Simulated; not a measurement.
# Ga2O3: freezing in a mode

This session takes Ga2O3 and sets out to trace the energy along mode 17.

Method: DFT r2SCAN, scalar-relativistic, plane waves, PAW.

**1. The system as given**

Symmetry: R-3c, No. 167, trigonal system. The conventional cell has a = 4.985 Å, b = 4.985 Å, c = 13.442 Å, α = 90.00°, β = 90.00°, γ = 120.00°. Ga (site symmetry 3) has 6 O at 1.93 to 2.07 Å in its first shell of neighbours. O (site symmetry 2) is surrounded by 4 Ga at 1.93 to 2.07 Å.

As a file:

```xyz
10
Lattice="2.4923 1.4389 4.4807 -2.4923 1.4389 4.4807 0.0000 -2.8779 4.4807" Properties=species:S:1:pos:R:3 pbc="T T T"
Ga    0.0000    0.0000    4.7773
Ga    0.0000    0.0000    1.9437
Ga    0.0000    0.0000    8.6647
Ga    0.0000    0.0000   11.4983
O    -0.9788    1.4389    7.8412
O    -0.7567   -1.5672    7.8412
O     1.7356    0.1282    7.8412
O     0.9788   -1.4389    5.6008
O     0.7567    1.5672    5.6008
O    -1.7356   -0.1282    5.6008
```

It is the result of an earlier relaxation at this level (volume 9.64 Å³/atom; gap on the mesh: 3.55 eV).

**2. The reference cell**

Reference values: F = -18577.6645 eV; pressure -0.01 GPa; largest force 0.001 eV/Å; gap on the mesh 3.55 eV. It was computed beforehand with the settings of the runs below.

**3. The scan: freezing in a mode**

Mode 17 of the phonon run on this cell, counted from the lowest, is frozen in: each atom moves by x times its row below, so x is the largest displacement.

```
atom      ux      uy      uz
 Ga1   0.000   0.000  -1.000
 Ga2   0.000   0.000   1.000
 Ga3   0.000   0.000  -1.000
 Ga4   0.000   0.000   1.000
  O5  -0.091   0.000   0.000
  O6   0.045  -0.078   0.000
  O7   0.045   0.078   0.000
  O8  -0.091   0.000   0.000
  O9   0.045  -0.078   0.000
 O10   0.045   0.078   0.000
```

**4. x = -0.200 Å**

The input, input.yaml:

```yaml
crystal:
  lattice:
    - [2.4923023535, 1.4389314347, 4.4806666158]
    - [-2.4923023535, 1.4389314347, 4.4806666158]
    - [0.0, -2.8778628693, 4.4806666158]
  atoms:
    - { symbol: Ga, position: [0.3702810868, 0.3702810868, 0.3702810868] }
    - { symbol: Ga, position: [0.1297189132, 0.1297189132, 0.1297189132] }
    - { symbol: Ga, position: [0.6594763902, 0.6594763902, 0.6594763902] }
    - { symbol: Ga, position: [0.8405236098, 0.8405236098, 0.8405236098] }
    - { symbol: O, position: [0.5572624219, 0.9427375781, 0.25] }
    - { symbol: O, position: [0.25, 0.5572624219, 0.9427375781] }
    - { symbol: O, position: [0.9427375781, 0.25, 0.5572624219] }
    - { symbol: O, position: [0.4500099315, 0.0499900685, 0.75] }
    - { symbol: O, position: [0.75, 0.4500099315, 0.0499900685] }
    - { symbol: O, position: [0.0499900685, 0.75, 0.4500099315] }
basis:
  ecutwfc: 500
kpoints:
  mp_grid: { grid: [6, 6, 6] }
hamiltonian:
  xc: r2scan
scf:
  occupations: { method: gaussian, width: 0.05 }
output:
  forces: true
  stress: true
  eigenvalues: true
```

The run is started by

```console
$ dft run input.yaml --threads 2 --pin off --max-ram 5120MiB --backend cpu --events-out ev --progress --plain --runs-dir out
```

Standard output (excerpt; [...] marks lines left out):

```text
Warning: RAYON_NUM_THREADS=2 ignored (pool sized by the plan → 2); use --threads N
[...]
Pseudopotentials: kind: paw
Pseudopotential: Ga, paw, valence charge 13, recommended cutoff 500 eV (meta_gga), Ga.paw
Pseudopotential: O, paw, valence charge 6, recommended cutoff 500 eV (meta_gga), O.paw
Functional definition: r2SCAN
[...]
Crystal: 10 atoms, lattice volume = 96.413 Å³
Basis set: ecut = 500 eV, 2429 PW (Γ), exchange–correlation on 160×160×160 points (64 copies of the dense FFT grid, shifted against one another)
Bands: 54, of which v1, the nominal top of the filled ones, is band 44 counted from 1 (43 counted from 0)
Symmetry: 6 space group operations
Space group: R32 (ITA 155), of the structure as read, at distance tolerance 4.6e-5 Å
k-points: 32 of 216 (time reversal used)
[...]
SCF iter   1: F=—  HF=-18575.097265 eV  |F-HF|=—  |Δ(HF+E_count)|=         —  Δρ=1.50e-2  dr2=1.05e-1  dr2_τ=4.14e-1  ethr=1.77e-3  ⟨swp⟩=6.0  Hψ=6405  notcnv=0  defer=18
[...]
SCF iter   8: F=-18575.304877 eV  HF=-18575.304877 eV  |F-HF|=5.48e-9  |Δ(HF+E_count)|=   2.99e-8  Δρ=3.69e-6  dr2=1.44e-8  dr2_τ=5.98e-10  ethr=1.14e-10  ⟨swp⟩=9.0  Hψ=6956  notcnv=0
[...]
SCF converged after 8 iterations
Free energy (F): -18575.304877 eV
[...]
E sigma→0 (E₀):  -18575.304877 eV
Fermi energy:    10.994817 eV
[...]
--- Forces (eV/Å), atoms counted from 1 ---
  atom   1  Ga     0.00000000    -0.00000000    -4.45593954
  atom   2  Ga     0.00000000     0.00000000     4.45593954
  atom   3  Ga    -0.00000000    -0.00000000    -7.34372259
  atom   4  Ga    -0.00000000     0.00000000     7.34372259
  atom   5  O      0.14061783     0.00000000     0.00000000
  atom   6  O     -0.07030891     0.12177861    -0.00000000
  atom   7  O     -0.07030891    -0.12177861     0.00000000
  atom   8  O     -0.65107332     0.00000000     0.00000000
[...]
--- Stress (GPa, compression-positive) ---
        8.238777       0.000000       0.000000
        0.000000       8.238777      -0.000000
        0.000000      -0.000000       1.071815
  P = ⅓ Tr σ = 5.8498 GPa (58.498 kbar)
--- Band table (eV; the first three rows and the last of 32) ---
[...]
```

It took 12 s on 2 threads of Oxide Virtual Turin-like (Zen 5), shared host; peak memory 0.7 GiB.

**5. x = 0.150 Å**

The input, input.yaml:

```yaml
crystal:
  lattice:
    - [2.4923023535, 1.4389314347, 4.4806666158]
    - [-2.4923023535, 1.4389314347, 4.4806666158]
    - [0.0, -2.8778628693, 4.4806666158]
  atoms:
    - { symbol: Ga, position: [0.3442432945, 0.3442432945, 0.3442432945] }
    - { symbol: Ga, position: [0.1557567055, 0.1557567055, 0.1557567055] }
    - { symbol: Ga, position: [0.6334385979, 0.6334385979, 0.6334385979] }
    - { symbol: Ga, position: [0.8665614021, 0.8665614021, 0.8665614021] }
    - { symbol: O, position: [0.5508991127, 0.9491008873, 0.25] }
    - { symbol: O, position: [0.25, 0.5508991127, 0.9491008873] }
    - { symbol: O, position: [0.9491008873, 0.25, 0.5508991127] }
    - { symbol: O, position: [0.4436466223, 0.0563533777, 0.75] }
    - { symbol: O, position: [0.75, 0.4436466223, 0.0563533777] }
    - { symbol: O, position: [0.0563533777, 0.75, 0.4436466223] }
basis:
  ecutwfc: 500
kpoints:
  mp_grid: { grid: [6, 6, 6] }
hamiltonian:
  xc: r2scan
scf:
  occupations: { method: gaussian, width: 0.05 }
output:
  forces: true
  stress: true
  eigenvalues: true
```

The run is started by

```console
$ dft run input.yaml --threads 2 --pin off --max-ram 5120MiB --backend cpu --events-out ev --progress --plain --runs-dir out
```

Standard output (excerpt; [...] marks lines left out):

```text
[...]
SCF converged after 8 iterations
Free energy (F): -18576.340519 eV
[...]
E sigma→0 (E₀):  -18576.340519 eV
Fermi energy:    10.890620 eV
[...]
--- Forces (eV/Å), atoms counted from 1 ---
  atom   1  Ga     0.00000000     0.00000000     5.20657187
  atom   2  Ga     0.00000000    -0.00000000    -5.20657187
  atom   3  Ga    -0.00000000     0.00000000     3.60653913
  atom   4  Ga    -0.00000000    -0.00000000    -3.60653913
  atom   5  O      0.36508675     0.00000000    -0.00000000
  atom   6  O     -0.18254338     0.31617440    -0.00000000
  atom   7  O     -0.18254338    -0.31617440     0.00000000
  atom   8  O     -0.06930286     0.00000000    -0.00000000
[...]
--- Stress (GPa, compression-positive) ---
        4.641499       0.000000       0.000000
       -0.000000       4.641499      -0.000000
        0.000000      -0.000000       0.527180
  P = ⅓ Tr σ = 3.2701 GPa (32.701 kbar)
--- Band table (eV; the first three rows and the last of 32) ---
[...]
```

Wall time 15 s (2 threads of Oxide Virtual Turin-like (Zen 5), shared host); peak memory 0.69 GiB.

**6. At x = -0.100 Å**

The input, input.yaml:

```yaml
crystal:
  lattice:
    - [2.4923023535, 1.4389314347, 4.4806666158]
    - [-2.4923023535, 1.4389314347, 4.4806666158]
    - [0.0, -2.8778628693, 4.4806666158]
  atoms:
    - { symbol: Ga, position: [0.3628417175, 0.3628417175, 0.3628417175] }
    - { symbol: Ga, position: [0.1371582825, 0.1371582825, 0.1371582825] }
    - { symbol: Ga, position: [0.6520370209, 0.6520370209, 0.6520370209] }
    - { symbol: Ga, position: [0.8479629791, 0.8479629791, 0.8479629791] }
    - { symbol: O, position: [0.5554443335, 0.9445556665, 0.25] }
    - { symbol: O, position: [0.25, 0.5554443335, 0.9445556665] }
    - { symbol: O, position: [0.9445556665, 0.25, 0.5554443335] }
    - { symbol: O, position: [0.4481918431, 0.0518081569, 0.75] }
    - { symbol: O, position: [0.75, 0.4481918431, 0.0518081569] }
    - { symbol: O, position: [0.0518081569, 0.75, 0.4481918431] }
basis:
  ecutwfc: 500
kpoints:
  mp_grid: { grid: [6, 6, 6] }
hamiltonian:
  xc: r2scan
scf:
  occupations: { method: gaussian, width: 0.05 }
output:
  forces: true
  stress: true
  eigenvalues: true
```

The run is started by

```console
$ dft run input.yaml --threads 2 --pin off --max-ram 5120MiB --backend cpu --events-out ev --progress --plain --runs-dir out
```

Standard output (excerpt; [...] marks lines left out):

```text
Warning: RAYON_NUM_THREADS=2 ignored (pool sized by the plan → 2); use --threads N
[...]
Pseudopotentials: kind: paw
Pseudopotential: Ga, paw, valence charge 13, recommended cutoff 500 eV (meta_gga), Ga.paw
Pseudopotential: O, paw, valence charge 6, recommended cutoff 500 eV (meta_gga), O.paw
Functional definition: r2SCAN
[...]
Crystal: 10 atoms, lattice volume = 96.413 Å³
Basis set: ecut = 500 eV, 2429 PW (Γ), exchange–correlation on 160×160×160 points (64 copies of the dense FFT grid, shifted against one another)
Bands: 54, of which v1, the nominal top of the filled ones, is band 44 counted from 1 (43 counted from 0)
Symmetry: 6 space group operations
Space group: R32 (ITA 155), of the structure as read, at distance tolerance 4.6e-5 Å
k-points: 32 of 216 (time reversal used)
[...]
SCF converged after 8 iterations
Free energy (F): -18577.077013 eV
[...]
E sigma→0 (E₀):  -18577.077013 eV
Fermi energy:    10.763338 eV
[...]
--- Forces (eV/Å), atoms counted from 1 ---
  atom   1  Ga     0.00000000    -0.00000000    -2.57883819
  atom   2  Ga     0.00000000     0.00000000     2.57883819
  atom   3  Ga    -0.00000000    -0.00000000    -3.28202957
  atom   4  Ga    -0.00000000     0.00000000     3.28202957
  atom   5  O      0.01673469     0.00000000    -0.00000000
  atom   6  O     -0.00836735     0.01449267    -0.00000000
  atom   7  O     -0.00836735    -0.01449267     0.00000000
  atom   8  O     -0.17259391     0.00000000    -0.00000000
[...]
--- Stress (GPa, compression-positive) ---
        2.061413       0.000000       0.000000
       -0.000000       2.061413      -0.000000
        0.000000      -0.000000       0.205891
  P = ⅓ Tr σ = 1.4429 GPa (14.429 kbar)
--- Band table (eV; the first three rows and the last of 32) ---
[...]
```

It took 12 s on 2 threads of Oxide Virtual Turin-like (Zen 5), shared host; peak memory 0.7 GiB.

**7. x = 0.050 Å**

The input, input.yaml:

```yaml
crystal:
  lattice:
    - [2.4923023535, 1.4389314347, 4.4806666158]
    - [-2.4923023535, 1.4389314347, 4.4806666158]
    - [0.0, -2.8778628693, 4.4806666158]
  atoms:
    - { symbol: Ga, position: [0.3516826637, 0.3516826637, 0.3516826637] }
    - { symbol: Ga, position: [0.1483173363, 0.1483173363, 0.1483173363] }
    - { symbol: Ga, position: [0.6408779671, 0.6408779671, 0.6408779671] }
    - { symbol: Ga, position: [0.8591220329, 0.8591220329, 0.8591220329] }
    - { symbol: O, position: [0.552717201, 0.947282799, 0.25] }
    - { symbol: O, position: [0.25, 0.552717201, 0.947282799] }
    - { symbol: O, position: [0.947282799, 0.25, 0.552717201] }
    - { symbol: O, position: [0.4454647106, 0.0545352894, 0.75] }
    - { symbol: O, position: [0.75, 0.4454647106, 0.0545352894] }
    - { symbol: O, position: [0.0545352894, 0.75, 0.4454647106] }
basis:
  ecutwfc: 500
kpoints:
  mp_grid: { grid: [6, 6, 6] }
hamiltonian:
  xc: r2scan
scf:
  occupations: { method: gaussian, width: 0.05 }
output:
  forces: true
  stress: true
  eigenvalues: true
```

The run is started by

```console
$ dft run input.yaml --threads 2 --pin off --max-ram 5120MiB --backend cpu --events-out ev --progress --plain --runs-dir out
```

Standard output (excerpt; [...] marks lines left out):

```text
[...]
SCF converged after 8 iterations
Free energy (F): -18577.517751 eV
[...]
E sigma→0 (E₀):  -18577.517751 eV
Fermi energy:    10.618433 eV
[...]
--- Forces (eV/Å), atoms counted from 1 ---
  atom   1  Ga     0.00000000     0.00000000     1.55019281
  atom   2  Ga     0.00000000    -0.00000000    -1.55019281
  atom   3  Ga    -0.00000000     0.00000000     1.37640830
  atom   4  Ga    -0.00000000    -0.00000000    -1.37640830
  atom   5  O      0.05602429     0.00000000     0.00000000
  atom   6  O     -0.02801215     0.04851846    -0.00000000
  atom   7  O     -0.02801215    -0.04851846     0.00000000
  atom   8  O      0.00953784     0.00000000     0.00000000
[...]
--- Stress (GPa, compression-positive) ---
        0.509432      -0.000000       0.000000
       -0.000000       0.509432      -0.000000
        0.000000      -0.000000       0.038730
  P = ⅓ Tr σ = 0.3525 GPa (3.525 kbar)
--- Band table (eV; the first three rows and the last of 32) ---
[...]
```

Wall time 14 s (2 threads of Oxide Virtual Turin-like (Zen 5), shared host); peak memory 0.7 GiB.

(Continued in part 2 of 2.)
